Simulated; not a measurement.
Crystal: EuCuBi.

```
CELL_PARAMETERS angstrom
4.66805 0.00000 0.00000
-2.33403 4.04265 0.00000
0.00000 0.00000 8.58726
ATOMIC_POSITIONS crystal
Bi 0.33333 0.66667 0.25000
Bi 0.66667 0.33333 0.75000
Eu 0.00000 0.00000 0.00000
Eu 0.00000 0.00000 0.50000
Cu 0.66667 0.33333 0.25000
Cu 0.33333 0.66667 0.75000
```

The cell is a database's computed one.

| Item | Value |
| --- | --- |
| Program | unnamed code |
| Task | single point |
| Functional | PBEsol |
| Potentials or basis | built-in PAW |
| Cutoff | 420 eV (not typed: the program's choice for these potentials) |
| k mesh | 7 × 7 × 3 |
| Occupations | fermi-dirac, width 0.05 eV |
| Spin | collinear spin, ferromagnetic start |
| Starting moments | [0.0, 0.0, 7.0, 7.0, 0.6, 0.6] μB |

On this cell: pressure -3.8 GPa; largest force under 0.003 eV/Å; net moment 14.00 μB per cell; site moments Bi -0.03; Eu +6.85; Cu -0.00 μB; band gap on the k mesh none (metal or under the smearing width).

The same run follows on a disturbed copy (atoms moved at random, drawn with an rms of 0.05 Å):

```
Bi Eu Cu
1.0
     4.66805    0.00000    0.00000
    -2.33403    4.04265    0.00000
     0.00000    0.00000    8.58726
Bi Eu Cu
2 2 2
Direct
  0.33064 0.66775 0.25235
  0.66406 0.33596 0.74990
  0.99367 0.98580 0.99890
  0.00466 0.00464 0.50151
  0.67306 0.33535 0.24972
  0.33236 0.66417 0.74346
```

Problem. What changes?

Solution. The energy (extrapolated to zero smearing) moves by +1.9 meV/atom; pressure -3.7 GPa; largest force 0.193 eV/Å; net moment 14.00 μB per cell; site moments Bi -0.03; Eu +6.84; Cu -0.00 μB; band gap on the k mesh none (metal or under the smearing width).

Forces in eV/Å, atoms in the order of the input:
```
Bi   0.190 -0.013 -0.031
Bi   0.122 -0.135  0.015
Eu  -0.034  0.134  0.056
Eu  -0.053 -0.029 -0.050
Cu  -0.153 -0.033 -0.006
Cu  -0.073  0.076  0.015
```

Stress tensor (GPa, compression positive):
```
-3.94  0.07  0.02
 0.07 -4.06  0.02
 0.02  0.02 -3.24
```

Caveats: spin-orbit coupling is left out, which moves the levels of the heavy elements; without U or exact exchange the f levels are misplaced, which can close gaps and shift moments and volumes; the PAW data sets come from PBE, with cores solved anew for the run's functional, which leaves a small shift of forces and pressure.

Run times: of two timed runs behind this (PBEsol single point; inputs of 6 atoms), the shorter took 28 s of wall time and the longer 5.7 min, on 2 threads of Arm Neoverse V1. Launch command: `dft run input.yaml --threads 2 --pin off --max-ram 5632MiB --backend cpu --events-out ev --progress --plain --runs-dir out`. The hosts were shared, and the program was a development build.
